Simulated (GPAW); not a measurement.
# CuCl2 (I4/mmm) in GPAW: band structure with PBEsol

Aim: the band structure of CuCl2 with PBEsol.

Everything below comes from runs of GPAW 26.7.0. Logs are shortened: lines on timing, memory, paths and dates and some standing lists are left out, and cuts for length are marked. The log counts tension as positive stress, the text compression.

### 1 Starting point

The structure is tetragonal, space group I4/mmm (No. 139). The conventional cell has a = 4.510 Å, b = 4.510 Å, c = 13.720 Å, α = 90.00°, β = 90.00°, γ = 90.00°. Cu (site symmetry 4/mmm) is surrounded by 4 Cl at 2.25 Å. Around Cl (site symmetry mmm) lie 2 Cu at 2.25 Å.

Measurements of this composition are mostly on another form, of space group No. 12.

### 2 Band structure, PBEsol

Contents of run.py:

```python
from ase import Atoms
from ase.dft.bandgap import bandgap
from ase.io import write
from ase.units import GPa
from gpaw import GPAW, PW, setup_paths

setup_paths.insert(0, '.')

atoms = Atoms(['Cu', 'Cl', 'Cl'],
              cell=[[-2.254859, 2.254859, 6.859903],
                    [2.254859, -2.254859, 6.859903],
                    [2.254859, 2.254859, -6.859903]],
              scaled_positions=[[0.0, 0.0, 0.0],
                                [0.0, 0.5, 0.5],
                                [0.5, 0.0, 0.5]],
              pbc=True)

calc = GPAW(mode=PW(600),
            xc='PBEsol',
            kpts={'size': (6, 6, 6), 'gamma': True},
            occupations={'name': 'fermi-dirac', 'width': 0.05},
            nbands=25,
            convergence={'density': 1e-05, 'energy': 1e-05},
            maxiter=150,
            txt='gpaw.txt')
atoms.calc = calc
energy = atoms.get_potential_energy()
forces = atoms.get_forces()
stress = atoms.get_stress()
calc.write('gs.gpw')
write('result.traj', atoms)
print(f'Energy: {energy:.6f} eV')
print('Forces (eV/A):')
print(forces.round(4))
print('Stress (GPa):', (stress / GPa).round(3))
print('Fermi level:', round(calc.get_fermi_level(), 4), 'eV')
print(f'Gap: {bandgap(calc)[0]:.4f} eV, direct: {bandgap(calc, direct=True)[0]:.4f} eV')

path = atoms.cell.bandpath('GXYSGZS1NPY1Z,XP', npoints=100, eps=1e-4)
bs_calc = calc.fixed_density(kpts=path, symmetry='off', nbands=47,
                             convergence={'bands': 'CBM+6.0', 'eigenstates': 1e-6}, txt='bands.txt')
bs = bs_calc.band_structure()
bs.write('bs.json')
print(f'Gap on the path: {bandgap(bs_calc)[0]:.4f} eV')
```

Potentials or basis: PAW data sets generated in the run's folder for this functional, pw.

Command:

```bash
$ gpaw-setup -f PBEsol Cl Cu
$ OMP_NUM_THREADS=1 python run.py
```

gpaw.txt:

```text
__  _  _
 | _ |_)|_||  |
 |__||  | ||/\| - 26.7.0

Input parameters:
  mode=PW(ecut=600.0),
  convergence={'density': 1e-05, 'energy': 1e-05},
  kpts=MonkhorstPack(size=(6, 6, 6), gamma=True),
  maxiter=150,
  nbands=25,
  occupations=Occupations(name='fermi-dirac', width=0.05),
  xc=XC(name='PBEsol')

Diagonalizing LCAO Hamiltonian
Converting LCAO to pw mode

         Cl
       Cu   Cl

Atoms  # Å, Bohr magnetons
|   | symbol |        x |        y |        z |    initial magnetic moments |
|---|--------|----------|----------|----------|-----------------------------|
| 0 |     Cu | 0.000000 | 0.000000 | 0.000000 | ( 0.0000,  0.0000,  0.0000) |
| 1 |     Cl | 2.254859 | 0.000000 | 0.000000 | ( 0.0000,  0.0000,  0.0000) |
| 2 |     Cl | 0.000000 | 2.254859 | 0.000000 | ( 0.0000,  0.0000,  0.0000) |

Unit cell  # Å
| periodic |         x |         y |         z |  lengths |     angles |
|----------|-----------|-----------|-----------|----------|------------|
|      yes | -2.254859 |  2.254859 |  6.859903 | 7.564856 | 145.316523 |
|      yes |  2.254859 | -2.254859 |  6.859903 | 7.564856 | 145.316523 |
|      yes |  2.254859 |  2.254859 | -6.859903 | 7.564856 |  49.863082 |

Number of symmetries: 16
Symmetry operations  # r_c * U_cc + t_c -> r_c
|    | kind |            matrix            |
|----|------|------------------------------|
|  0 |  σ   |  1, 1, 1,  0, 0,-1,  0,-1, 0 |
|  1 |  C4  |  1, 1, 1,  0, 0,-1, -1, 0, 0 |
|  2 |  E   |  1, 0, 0,  0, 1, 0,  0, 0, 1 |
|  3 |  σ   |  1, 0, 0,  0, 1, 0, -1,-1,-1 |
|  4 |  σ   |  0, 1, 0,  1, 0, 0,  0, 0, 1 |
|  5 |  C2  |  0, 1, 0,  1, 0, 0, -1,-1,-1 |
|  6 |  C2  |  0, 0, 1, -1,-1,-1,  1, 0, 0 |
|  7 |  S4  |  0, 0, 1, -1,-1,-1,  0, 1, 0 |
|  8 |  C4  |  0, 0,-1,  1, 1, 1,  0,-1, 0 |
|  9 |  σ   |  0, 0,-1,  1, 1, 1, -1, 0, 0 |
| 10 |  σ   |  0,-1, 0, -1, 0, 0,  1, 1, 1 |
| 11 |  C2  |  0,-1, 0, -1, 0, 0,  0, 0,-1 |
| 12 |  C2  | -1, 0, 0,  0,-1, 0,  1, 1, 1 |
| 13 |  i   | -1, 0, 0,  0,-1, 0,  0, 0,-1 |
| 14 |  S4  | -1,-1,-1,  0, 0, 1,  1, 0, 0 |
| 15 |  C2  | -1,-1,-1,  0, 0, 1,  0, 1, 0 |

BZ-sampling:
  Number of BZ points: 216
  Number of IBZ points: 30

  Monkhorst-Pack size: [6, 6, 6]
  Monkhorst-Pack shift: [0.08333333333333333, 0.08333333333333333, 0.08333333333333333]

K-points  # in reciprocal-cell coordinates
|     |                                coordinates |     weight |
|-----|--------------------------------------------|------------|
|   0 | (  0.00000000,   0.00000000,   0.00000000) | 0.00462963 |
|   1 | (  0.16666667,  -0.16666667,   0.00000000) | 0.01851852 |
|   2 | (  0.16666667,  -0.16666667,   0.16666667) | 0.01851852 |
|   3 | (  0.16666667,   0.00000000,   0.00000000) | 0.03703704 |
|   4 | (  0.16666667,   0.16666667,  -0.16666667) | 0.00925926 |
|   5 | (  0.33333333,  -0.33333333,   0.00000000) | 0.01851852 |
|   6 | (  0.33333333,  -0.33333333,   0.16666667) | 0.03703704 |
|   7 | (  0.33333333,  -0.33333333,   0.33333333) | 0.01851852 |
|   8 | (  0.33333333,  -0.16666667,   0.00000000) | 0.07407407 |
|   9 | (  0.33333333,  -0.16666667,   0.16666667) | 0.03703704 |
| ... |                                            |            |
|  29 | (  0.50000000,   0.50000000,   0.50000000) | 0.00462963 |

Plane wave coefficients: 4676
Cutoff: 600.0 eV

Spin-components: 1 (collinear spins)
Bands:           25
Projectors:      16
Spin-degeneracy: 2
Datatype:        complex128

Parallelization:
  kpt:    1
  domain: 1
  band:   1

Density:
  Valence electrons: 25.0
  Components: 1
  Grid points: [45 45 45]
  Charge: 0.0  # |e|

Potential:
  Grid points: [45 45 45]

species:
  Cu:
    name:    Copper
    Z:       29.0
    valence: 11
    core:    18
    charge:  0.0  # [|e|]
    compensation charges:
      type: gauss
      rc: 0.33  # [Å]
      lmax: 2
    cutoffs:
      filter: 2.06  # [Å]
      core: 2.43  # [Å]
    projectors
    | kind |    occ | energy [eV] | rcut [Å] |
    |------|--------|-------------|----------|
    |   4s |  1.000 |      -4.607 |    1.164 |
    |   4p |  0.000 |      -0.637 |    1.164 |
    |   3d | 10.000 |      -5.060 |    1.058 |
    |    s |        |      22.604 |    1.164 |
    |    p |        |      26.574 |    1.164 |
    |    d |        |      22.151 |    1.058 |

    Using partial waves for Cu as LCAO basis

  Cl:
    name:    Chlorine
    Z:       17.0
    valence: 7
    core:    10
    charge:  0.0  # [|e|]
    compensation charges:
      type: gauss
      rc: 0.25  # [Å]
      lmax: 2
    cutoffs:
      filter: 1.40  # [Å]
      core: 1.49  # [Å]
    projectors
    | kind |    occ | energy [eV] | rcut [Å] |
    |------|--------|-------------|----------|
    |   3s |  2.000 |     -20.615 |    0.794 |
    |   3p |  5.000 |      -8.561 |    0.794 |
    |    s |        |       6.597 |    0.794 |
    |    p |        |      18.651 |    0.794 |
    |    d |        |       0.000 |    0.794 |

    Using partial waves for Cl as LCAO basis

Reference energy: -70056.688869  # eV

eigensolver:
  PPCG
  Converge bands: occupied
  niter=2

density mixing:
  MSR1-Mixer
  Pratt-step length: 0.05
  Maximum mixing coefficient: 0.75
  Old densities: 10
  SVD Regularization: 0.005
  Good broyden scale: 1.0
  Trust region scale: 1.0
  Backstep threshold: 4.0
  History deletion threshold: 6.0
  Fourier metric: weight=20.0, sigma=0.015

occupation numbers:
  Fermi-Dirac:
    width: 0.0500  # eV

poisson solver:
  ecut: 4800.0  # eV

xc functional:
  name: PBEsol with 2 nearest neighbor stencil

convergence criteria:
- Maximum integral of absolute [dens]ity change: 1e-05 electrons / valence electron
- Maximum [total energy] change in last 3 cyles: 1e-05 eV / valence electron
- Maximum integral of absolute [eigenst]ate change: 4e-08 eV^2 / valence electron
maximum number of iterations: 150

SCF iterations
|iter     | |      energy | eigst |  dens |
|---------|-|-------------|-------|-------|
|iter:   1| |  -11.240381 | +0.00 |       |
|iter:   2| |  -10.279479 | -1.24 | -1.07 |
|iter:   3| |   -8.987995 | -1.01 | -1.16 |
|iter:   4| |   -8.952953 | -2.43 | -1.60 |
|iter:   5| |   -9.051385 | -1.92 | -1.67 |
|iter:   6| |   -8.909789 | -2.42 | -1.58 |
|iter:   7| |   -8.909859 | -3.92 | -2.45 |
|iter:   8| |   -8.909829c| -5.34 | -3.03 |
|iter:   9| |   -8.909919c| -5.92 | -3.37 |
|iter:  10| |   -8.909886c| -6.99 | -3.69 |
|iter:  11| |   -8.909877c| -7.66c| -4.07 |
|iter:  12| |   -8.909868c| -8.19c| -4.43 |
|iter:  13| |   -8.909868c| -8.72c| -5.41c|

Converged in 13 steps
Energy contributions relative to reference atoms: (reference = -70056.688869)

Energy contributions:
  Kinetic:          -3.950142
  Coulomb:           1.408638
  Zero:              0.118989
  External:          0.000000
  Xc:               -6.472994
  Entropy:          -0.028718
  Spinorbit:         0.000000
  ----------------------------
  Free energy:      -8.924227
  Extrapolated:     -8.909868

dipole moment: (-21.755021, 12.041652, -14.775375)  # |e|*Ang

Fermi level: -2.832
Eigenvalues  # (at kpt = [0.000, 0.000, 0.000])
| band index |      eig [eV] | occ [0-2] |
|------------|---------------|-----------|
|          0 |       -17.495 |     2.000 |
|        ... |               |           |
|          5 |        -4.983 |     2.000 |
|          6 |        -4.667 |     2.000 |
|          7 |        -4.534 |     2.000 |
|          8 |        -4.534 |     2.000 |
|          9 |        -4.308 |     2.000 |
|         10 |        -3.860 |     2.000 |
[... 8 lines left out ...]
|         19 |         7.422 |     0.000 |
|         20 |         8.425 |     0.000 |
|        ... |               |           |
|         24 |        11.195 |     0.000 |

No gap
No difference between direct/indirect transitions

Forces  # eV/Ang
|       x |        y |       z |
|---------|----------|---------|
| 0.00000 |  0.00000 | 0.00000 |  # Cu   0
| 0.00000 | -0.00000 | 0.00000 |  # Cl   1
| 0.00000 |  0.00000 | 0.00000 |  # Cl   2

Stress tensor  # eV/Ang^3
|        x |         y |         z |
|----------|-----------|-----------|
| 0.005699 |  0.000000 |  0.000000 |
| 0.000000 |  0.005699 | -0.000000 |
| 0.000000 | -0.000000 |  0.000535 |

# Writing to gs.gpw (mode='')
```

Wall time 11 min (1 thread of Arm Neoverse V1, shared host); peak memory 0.81 GiB.

What came out:

| Quantity | Value |
| --- | --- |
| Free energy | -8.9242 eV |
| Pressure | -0.6 GPa |
| Band gap along the path | none (metal or under the smearing width) |

Levels at the corners of the path, in eV from the Fermi level:
| point | band 10 | band 11 | band 12 | band 13 | band 14 | band 15 |
| --- | --- | --- | --- | --- | --- | --- |
| Γ | -1.48 | -1.03 | -0.72 | -0.72 | 3.03 | 5.81 |
| X | -0.43 | -0.42 | 0.19 | 1.83 | 5.20 | 8.13 |
| Y | -0.47 | -0.43 | 0.13 | 1.71 | 5.27 | 7.81 |
| S | -1.53 | -0.73 | -0.53 | -0.46 | 6.37 | 6.38 |
| Γ | -1.48 | -1.03 | -0.72 | -0.72 | 3.03 | 5.81 |
| Z | -1.47 | -1.03 | -0.72 | -0.72 | 3.09 | 6.16 |
| S1 | -1.53 | -0.73 | -0.53 | -0.46 | 6.37 | 6.38 |
| N | -1.54 | -0.72 | -0.52 | -0.45 | 6.40 | 6.47 |
| P | -0.43 | -0.43 | 0.19 | 1.83 | 5.20 | 8.14 |
| Y1 | -0.47 | -0.43 | 0.13 | 1.71 | 5.27 | 7.81 |
| Z | -1.47 | -1.03 | -0.72 | -0.72 | 3.09 | 6.16 |
| X | -0.43 | -0.42 | 0.19 | 1.83 | 5.20 | 8.13 |
| P | -0.43 | -0.43 | 0.19 | 1.83 | 5.20 | 8.14 |

Caveat: with these Cu and Au data sets, volumes or pressures lay over 1.5 % or 2 GPa off other programs in two to four cells of ten; an odd number of electrons without spin polarisation forces a metal; a magnetic or distorted state may lie lower; the run has no spin polarisation; semilocal functionals often make such compounds metallic where correlation or magnetic order opens a gap, which also shifts bond lengths; the program warned that so skewed a cell can give wrong results.
